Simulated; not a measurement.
# SnN₂H₄: a spread of methods and bases

How do the results and run time of SnN₂H₄ respond when the settings are drawn wide?

Computed with an electronic-structure code, Gaussian basis. Level: the settings change from run to run.

## 1. The relaxed structure

The geometry comes from an earlier relaxation with PBE0-D4 in a triple-zeta def2 set; it is a stationary point, not always the lowest conformer. Sn takes a core potential in def2 sets; no spin-orbit term is included.

SMILES `[NH2][Sn][NH2]`, 7 atoms, charge 0, spin multiplicity 1.

Atoms are counted from 1 here; the program's logs count them from 0.

Bond lengths: N1–Sn2 2.019 Å, N1–H4 1.008 Å, N1–H5 1.007 Å, Sn2–N3 2.019 Å, N3–H6 1.007 Å, N3–H7 1.008 Å. Angles: Sn2–N1–H4 126.1°, Sn2–N1–H5 122.7°, H4–N1–H5 111.2°, N1–Sn2–N3 94.4°, Sn2–N3–H6 122.7°, Sn2–N3–H7 126.1°, H6–N3–H7 111.2°.

## 2. r2SCAN0/def2-TZVP

Options: charge +1, multiplicity 2, atoms shaken by 0.15 Å, D4 dispersion.

The input, in.yaml:

```yaml
crystal:
  periodic: [false, false, false]
  atoms:
    - {symbol: N, position_ang: [-1.323597, -0.284283, -0.643476]}
    - {symbol: Sn, position_ang: [0.565541, 0.953666, -1.243960]}
    - {symbol: N, position_ang: [1.260558, -0.004492, 0.831696]}
    - {symbol: H, position_ang: [-1.720509, -0.729345, 0.074054]}
    - {symbol: H, position_ang: [-2.147543, 0.172722, -1.232750]}
    - {symbol: H, position_ang: [2.043242, 0.250277, 0.695266]}
    - {symbol: H, position_ang: [1.046478, -0.380768, 1.389818]}
basis:
  gaussian: {orbitals: def2-TZVP}
total_charge: 1
magnetization: {spin_polarized: true, initial_magnetization: 1}
hamiltonian: {xc: {name: r2SCAN0}, dispersion: d4}
output: {forces: true}
```

Command:

```
$ dft run in.yaml --threads 4 --pin off --events-out ev --progress --plain --max-ram 10444MiB
```

What it wrote:

```text
Functional definition: r2SCAN0
  name "r2SCAN0"
  cite "Bursch, Neugebauer, Ehlert & Grimme, J. Chem. Phys. 156, 134105 (2022) doi:10.1063/5.0086040"
  cite "Furness, Kaplan, Ning, Perdew & Sun, J. Phys. Chem. Lett. 11, 8208 (2020) doi:10.1021/acs.jpclett.0c02405"
  cite "Furness, Kaplan, Ning, Perdew & Sun, J. Phys. Chem. Lett. 11, 9248 (2020) doi:10.1021/acs.jpclett.0c03077"
  parent r2scan
  parameter a = 0.25
  parameter k0 = 0.174
  parameter k1 = 0.065
  parameter a1 = 4.9479
  exchange = (1 - a)*r2scan_x(k0 = k0, k1 = k1, a1 = a1) + a*exact_x
  correlation = r2scan_c
947 factors; their error is unknown
mean field evaluation 1: about -8821.6535 eV, gradient 9.3e1 eV
mean field evaluation 2: about -8648.1199 eV, gradient 1.7e2 eV
mean field evaluation 4: about -8858.6009 eV, gradient 2.7e1 eV
mean field evaluation 8: about -8862.5873 eV, gradient 1.4e0 eV
mean field evaluation 16: about -8862.6371 eV, gradient 2.5e-2 eV
mean field evaluation 32: about -8862.0400 eV, gradient 7.2e0 eV
mean field -8862.71921429 eV, -325.6989237584 hartree, gradient 3.9e-5 eV, S^2 0.998136; 2 other end points of the search recorded, 0 dependent functions left out
the calculation of the forces begins
reference -8862.71922621 eV, -325.6989241964 hartree; 20, 19 occupied and 116, 117 virtual orbitals, 947 factors
Total energy: -8862.74940232 eV, -325.7000331479 hartree
Atom 0 at    -1.323597    -0.284283    -0.643476 Å, force     0.530422     5.416999    -6.135141 eV/Å
Atom 1 at     0.565541     0.953666    -1.243960 Å, force    -1.188896    -2.304934     2.630791 eV/Å
Atom 2 at     1.260558    -0.004492     0.831696 Å, force    -1.053966    18.601950   -32.860313 eV/Å
Atom 3 at    -1.720509    -0.729345     0.074054 Å, force    -1.586287    -2.403248     3.744731 eV/Å
Atom 4 at    -2.147543     0.172722    -1.232750 Å, force     2.009617    -1.717609     1.580116 eV/Å
Atom 5 at     2.043242     0.250277     0.695266 Å, force    13.438187     3.837891    -0.710184 eV/Å
Atom 6 at     1.046478    -0.380768     1.389818 Å, force   -12.149077   -21.431050    31.749999 eV/Å
Dipole moment:    -0.247106    -0.057545     0.132305 e Å
```

Wall time 5.5 s (4 threads of Arm Neoverse V1, shared host); peak memory 0.38 GiB.

Largest force 40.186 eV/Å, ⟨S²⟩ 0.998. The spin excess of 0.25 shows a contaminated determinant.

## 3. B2GP-PLYP/def2-SVP

The input, in.yaml:

```yaml
crystal:
  periodic: [false, false, false]
  atoms:
    - {symbol: N, position_ang: [-1.318761, -0.139103, -0.652171]}
    - {symbol: Sn, position_ang: [0.389262, 0.878061, -1.005765]}
    - {symbol: N, position_ang: [1.346248, 0.142569, 0.612949]}
    - {symbol: H, position_ang: [-1.487583, -0.766352, 0.119192]}
    - {symbol: H, position_ang: [-2.127035, -0.069171, -1.248865]}
    - {symbol: H, position_ang: [2.292571, 0.395439, 0.846970]}
    - {symbol: H, position_ang: [0.966498, -0.509444, 1.281990]}
basis:
  gaussian: {orbitals: def2-SVP}
hamiltonian: {xc: {name: B2GP-PLYP}}
```

Launched as before.

What it wrote:

```text
Functional definition: B2GP-PLYP
  name "B2GP-PLYP"
  cite "Karton, Tarnopolsky, Lamère, Schatz & Martin, J. Phys. Chem. A 112, 12868 (2008) doi:10.1021/jp801805p"
  cite "Becke, Phys. Rev. A 38, 3098 (1988) doi:10.1103/PhysRevA.38.3098"
  cite "Lee, Yang & Parr, Phys. Rev. B 37, 785 (1988) doi:10.1103/PhysRevB.37.785"
  parameter a = 0.65
  parameter c = 0.36
  exchange = (1 - a)*b88_x + a*exact_x
  correlation = (1 - c)*lyp_c + c*(mp2_os + mp2_ss)
839 factors; integrals over basis functions are off by at most 1.2e-3 eV
mean field evaluation 1: about -8848.9542 eV, gradient 5.8e1 eV
mean field evaluation 2: about -8848.9604 eV, gradient 5.8e1 eV
mean field evaluation 4: about -8856.2114 eV, gradient 3.1e0 eV
mean field evaluation 8: about -8856.2450 eV, gradient 3.9e-2 eV
mean field evaluation 16: about -8856.2451 eV, gradient 5.3e-6 eV
mean field -8856.24505330 eV, -325.4610027303 hartree, gradient 5.3e-6 eV, S^2 0.000000; 0 other end points of the search recorded, 0 dependent functions left out
6 core orbitals not correlated: weight in the atoms' cores, before any rotation towards them, 1.000 or more for the frozen orbitals, at most 0.000 for the correlated occupied ones
reference -8856.24515451 eV, -325.4610064496 hartree; 14, 14 occupied and 54, 54 virtual orbitals, 839 factors
second order -14.18124559 eV of doubles, -0.00000000 eV of singles
Total energy: -8861.35040292 eV, -325.6486208682 hartree
```

It took 0.9 s on 4 threads of Arm Neoverse V1, shared host.

## 4. B2PLYP/ANO-RCC-VTZP

Options: a point charge of 2.00 e beside it, high accuracy.

Edit in.yaml of step 3 so:

```diff
@@ -11,3 +11,5 @@
 basis:
-  gaussian: {orbitals: def2-SVP}
-hamiltonian: {xc: {name: B2GP-PLYP}}
+  gaussian: {orbitals: ANO-RCC-VTZP, point_charges: [{charge: 2.00, position_ang: [5.798, 0.950, -0.062]}]}
+hamiltonian: {xc: {name: B2PLYP}}
+accuracy: high
+output: {forces: true}
```

Same command.

What it wrote:

```text
Functional definition: B2PLYP
  name "B2PLYP"
  cite "Grimme, J. Chem. Phys. 124, 034108 (2006) doi:10.1063/1.2148954"
  cite "Becke, Phys. Rev. A 38, 3098 (1988) doi:10.1103/PhysRevA.38.3098"
  cite "Lee, Yang & Parr, Phys. Rev. B 37, 785 (1988) doi:10.1103/PhysRevB.37.785"
  parameter a = 0.53
  parameter c = 0.27
  exchange = (1 - a)*b88_x + a*exact_x
  correlation = (1 - c)*lyp_c + c*(mp2_os + mp2_ss)
3431 factors; integrals over basis functions are off by at most 4.5e-9 eV
mean field evaluation 1: about -171083.6107 eV, gradient 7.7e1 eV
mean field evaluation 2: about -171083.7790 eV, gradient 7.6e1 eV
mean field evaluation 4: about -171093.4428 eV, gradient 2.5e1 eV
mean field evaluation 8: about -171095.0006 eV, gradient 1.2e0 eV
mean field evaluation 16: about -171095.0360 eV, gradient 3.8e-3 eV
mean field evaluation 32: about -171095.0360 eV, gradient 4.4e-8 eV
mean field -171095.03598604 eV, -6287.6266001065 hartree, gradient 4.4e-8 eV, S^2 0.000000; 0 other end points of the search recorded, 0 dependent functions left out
20 core orbitals not correlated: weight in the atoms' cores, before any rotation towards them, 1.000 or more for the frozen orbitals, at most 0.000 for the correlated occupied ones
reference -171095.03601411 eV, -6287.6266011378 hartree; 14, 14 occupied and 150, 150 virtual orbitals, 3431 factors
second order -31.24388508 eV of doubles, -0.00000000 eV of singles
the calculation of the forces begins
Total energy: -171103.47186308 eV, -6287.9366128695 hartree
Relativity: scalar
Atom 0 at    -1.318761    -0.139103    -0.652171 Å, force     0.490863     0.289507    -0.170193 eV/Å
Atom 1 at     0.389262     0.878061    -1.005765 Å, force    -0.859731     0.019395    -0.508167 eV/Å
Atom 2 at     1.346248     0.142569     0.612949 Å, force     0.560828    -0.375661     0.313158 eV/Å
Atom 3 at    -1.487583    -0.766352     0.119192 Å, force     0.026357     0.004971     0.040652 eV/Å
Atom 4 at    -2.127035    -0.069171    -1.248865 Å, force    -0.037361     0.030794    -0.036406 eV/Å
Atom 5 at     2.292571     0.395439     0.846970 Å, force     0.069704     0.163651     0.191052 eV/Å
Atom 6 at     0.966498    -0.509444     1.281990 Å, force     0.058273    -0.060103     0.165014 eV/Å
Dipole moment:    -0.817605    -0.107428    -0.087930 e Å
```

Run time: 2.6 min. Hardware: 4 threads of Arm Neoverse V1, shared host; peak memory 1.4 GiB.

Largest force 0.999 eV/Å, dipole 3.98 D.

## 5. BHLYP/def2-mTZVPP

Options: multiplicity 3, D3(BJ) dispersion, high accuracy.

Edit in.yaml of step 4 so:

```diff
@@ -11,5 +11,5 @@
 basis:
-  gaussian: {orbitals: ANO-RCC-VTZP, point_charges: [{charge: 2.00, position_ang: [5.798, 0.950, -0.062]}]}
-hamiltonian: {xc: {name: B2PLYP}}
+  gaussian: {orbitals: def2-mTZVPP}
+magnetization: {spin_polarized: true, initial_magnetization: 2}
+hamiltonian: {xc: {name: BHLYP}, dispersion: d3bj}
 accuracy: high
-output: {forces: true}
```

Launched as before.

What it wrote:

```text
Functional definition: BHLYP
  name "BHLYP"
  cite "Becke, J. Chem. Phys. 98, 1372 (1993) doi:10.1063/1.464304"
  cite "Becke, Phys. Rev. A 38, 3098 (1988) doi:10.1103/PhysRevA.38.3098"
  cite "Lee, Yang & Parr, Phys. Rev. B 37, 785 (1988) doi:10.1103/PhysRevB.37.785"
  parameter a = 0.5
  exchange = (1 - a)*b88_x + a*exact_x
  correlation = lyp_c
2193 factors; integrals over basis functions are off by at most 1.6e-8 eV
mean field evaluation 1: about -8862.2353 eV, gradient 4.8e1 eV
mean field evaluation 2: about -8847.2370 eV, gradient 7.0e1 eV
mean field evaluation 4: about -8871.2330 eV, gradient 2.4e0 eV
mean field evaluation 8: about -8871.3054 eV, gradient 9.7e-2 eV
mean field evaluation 16: about -8871.3055 eV, gradient 3.6e-4 eV
mean field evaluation 32: about -8871.3055 eV, gradient 4.9e-7 eV
mean field -8871.30550872 eV, -326.0144642585 hartree, gradient 5.9e-8 eV, S^2 2.005896; 4 other end points of the search recorded, 0 dependent functions left out
reference -8871.30553300 eV, -326.0144651510 hartree; 21, 19 occupied and 83, 85 virtual orbitals, 2193 factors
Total energy: -8871.50633755 eV, -326.0218445821 hartree
```

Run time: 8 s. Hardware: 4 threads of Arm Neoverse V1, shared host; peak memory 0.53 GiB.

⟨S²⟩ 2.006.

## 6. PBE0-DH/ANO-RCC-VTZP

Set apart from the defaults: high accuracy.

Edit in.yaml of step 5 so:

```diff
@@ -11,5 +11,5 @@
 basis:
-  gaussian: {orbitals: def2-mTZVPP}
-magnetization: {spin_polarized: true, initial_magnetization: 2}
-hamiltonian: {xc: {name: BHLYP}, dispersion: d3bj}
+  gaussian: {orbitals: ANO-RCC-VTZP}
+hamiltonian: {xc: {name: PBE0-DH}}
 accuracy: high
+output: {forces: true}
```

Same command.

What it wrote:

```text
Functional definition: PBE0-DH
  name "PBE0-DH"
  cite "Brémond & Adamo, J. Chem. Phys. 135, 024106 (2011) doi:10.1063/1.3604569"
  cite "Perdew, Burke & Ernzerhof, Phys. Rev. Lett. 77, 3865 (1996) doi:10.1103/PhysRevLett.77.3865"
  parameter a = 1/2
  parameter c = 1/8
  exchange = (1 - a)*pbe_x + a*exact_x
  correlation = (1 - c)*pbe_c + c*(mp2_os + mp2_ss)
3431 factors; integrals over basis functions are off by at most 4.5e-9 eV
mean field evaluation 1: about -171087.7791 eV, gradient 7.5e1 eV
mean field evaluation 2: about -171087.9352 eV, gradient 7.5e1 eV
mean field evaluation 4: about -171098.7577 eV, gradient 9.2e0 eV
mean field evaluation 8: about -171098.9468 eV, gradient 4.4e-1 eV
mean field evaluation 16: about -171098.9476 eV, gradient 5.9e-4 eV
mean field -171098.94761763 eV, -6287.7703499157 hartree, gradient 2.0e-8 eV, S^2 0.000000; 0 other end points of the search recorded, 0 dependent functions left out
20 core orbitals not correlated: weight in the atoms' cores, before any rotation towards them, 1.000 or more for the frozen orbitals, at most 0.000 for the correlated occupied ones
reference -171098.94762178 eV, -6287.7703500684 hartree; 14, 14 occupied and 150, 150 virtual orbitals, 3431 factors
second order -31.38450095 eV of doubles, -0.00000000 eV of singles
the calculation of the forces begins
mean field evaluation 32: about -171098.9476 eV, gradient 2.0e-8 eV
Total energy: -171102.87068440 eV, -6287.9145199605 hartree
Relativity: scalar
Atom 0 at    -1.318761    -0.139103    -0.652171 Å, force     0.011318     0.006368     0.000111 eV/Å
Atom 1 at     0.389262     0.878061    -1.005765 Å, force    -0.078976    -0.184470     0.207548 eV/Å
Atom 2 at     1.346248     0.142569     0.612949 Å, force    -0.007722     0.002912    -0.010052 eV/Å
Atom 3 at    -1.487583    -0.766352     0.119192 Å, force     0.029540     0.118389    -0.147373 eV/Å
Atom 4 at    -2.127035    -0.069171    -1.248865 Å, force     0.147192    -0.016792     0.114063 eV/Å
Atom 5 at     2.292571     0.395439     0.846970 Å, force    -0.175739    -0.050281    -0.038761 eV/Å
Atom 6 at     0.966498    -0.509444     1.281990 Å, force     0.074387     0.123875    -0.125535 eV/Å
Dipole moment:    -0.025480    -0.059024     0.066810 e Å
```

Run time: 2.5 min. Hardware: 4 threads of Arm Neoverse V1, shared host; peak memory 1.4 GiB.

Largest force 0.289 eV/Å, dipole 0.45 D.

[end of part 1 of 2]
